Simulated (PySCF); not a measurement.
# TlF: bond curves at several levels of theory

Aim: find the lowest electronic state of TlF, scan its bond at several levels of theory, and get bond length, wavenumber and dissociation energy from each curve.

Computed with PySCF 2.14.0. Level: Tl def2-TZVPP with ECP60, F def2-TZVPP, scalar-relativistic core potentials.

## Step 1: Input

The job is set up so:

```
atoms                         : Tl, F
charge                        : 0
basis                         : Tl def2-TZVPP with ECP60, F def2-TZVPP
Hamiltonian                   : scalar-relativistic core potentials
basis functions               : 81
electrons treated             : 30
masses in u                   : 204.9744, 18.9984
levels                        : PBE0, PBE, r²SCAN, M06, M06-L, TPSSh, LDA, LC-ωPBE, HF, MP2, SCS-MP2, CCSD, CCSD(T)
grid                          : 80 radial by 434 angular points
occupations                   : held fixed by the projection of orbital angular momentum
dissociation limit            : Tl + F, each in its ground configuration
starting distance in angstrom : 2.045
values of 2S to try           : 0, 2
```

Launch:

```console
$ OMP_NUM_THREADS=1 python dia.py task.json out
```

The runs that follow: First curve: PBE0; Higher solutions at PBE0; PBE; r²SCAN (meta-GGA); M06; M06-L (meta-GGA); TPSSh (hybrid meta-GGA); LDA; LC-ωPBE (range-separated hybrid); RHF; MP2 and coupled cluster.

Q: Predict the outcome of this session. Wanted: for each run, Re; ωe; De; μ.

As calculated:

Lowest PBE0 solution found, without spin–orbit coupling: ¹Σ⁺ (singlet), closed shell. State 2 has its PBE0 minimum 4.46 eV higher. The other levels ran on the lowest alone.

| level | Re (Å) | ωe (cm⁻¹) | De (eV) | μ (D) |
| --- | --- | --- | --- | --- |
| RHF | 2.087 | 479 | 3.16 | -4.32 |
| RHF-MP2 | 2.101 | 478 | 5.31 | n/a |
| RHF-SCS-MP2 | 2.108 | 471 | 5.13 | n/a |
| RHF-CCSD | 2.097 | 479 | 4.83 | n/a |
| RHF-CCSD(T) | 2.099 | 479 | 4.99 | n/a |
| LDA | 2.080 | 488 | 6.23 | -3.72 |
| PBE | 2.123 | 452 | 5.45 | -3.96 |
| r²SCAN | 2.099 | 475 | 5.21 | -3.91 |
| M06-L | 2.119 | 459 | 5.34 | -4.08 |
| TPSSh | 2.105 | 468 | 5.16 | -4.01 |
| PBE0 | 2.097 | 473 | 5.03 | -4.09 |
| M06 | 2.114 | 462 | 5.32 | -4.32 |
| LC-ωPBE | 2.087 | 483 | 5.18 | -4.02 |
| measured | 2.084438 | 477.3 | n/a | n/a |

De is counted to Tl + F in their ground configurations. A positive dipole means Tl(−)F(+).

Measured values: Huber and Herzberg, Constants of Diatomic Molecules, 1979.

Differences from the measured constants:

| level | Re (mÅ) | ωe (%) |
| --- | --- | --- |
| RHF | +2 | +0.4 |
| RHF-MP2 | +16 | +0.2 |
| RHF-SCS-MP2 | +23 | -1.3 |
| RHF-CCSD | +13 | +0.4 |
| RHF-CCSD(T) | +15 | +0.3 |
| LDA | -4 | +2.2 |
| PBE | +39 | -5.2 |
| r²SCAN | +14 | -0.5 |
| M06-L | +34 | -3.8 |
| TPSSh | +21 | -1.9 |
| PBE0 | +13 | -0.9 |
| M06 | +30 | -3.3 |
| LC-ωPBE | +3 | +1.1 |

In words: Judged by the measured constants: best bond length RHF (+2 mÅ), worst PBE (+39 mÅ); best wavenumber RHF-MP2 (+0.2 %), worst PBE (-5.2 %). PBE gives a bond that is too long and too soft, as GGAs tend to. Of the levels with a De here, RHF gives the least (3.16 eV) and LDA the most (6.23 eV).

Correlated steps freeze 5 core orbitals. These are scalar-relativistic numbers at best; spin–orbit coupling would shift them, the dissociation energy most.

**Sources of the measured values.**

Huber and Herzberg, Constants of Diatomic Molecules, 1979 reports, for the gas: bond length Re 2.08444 Å; harmonic wavenumber ωe 477.3 cm⁻¹.
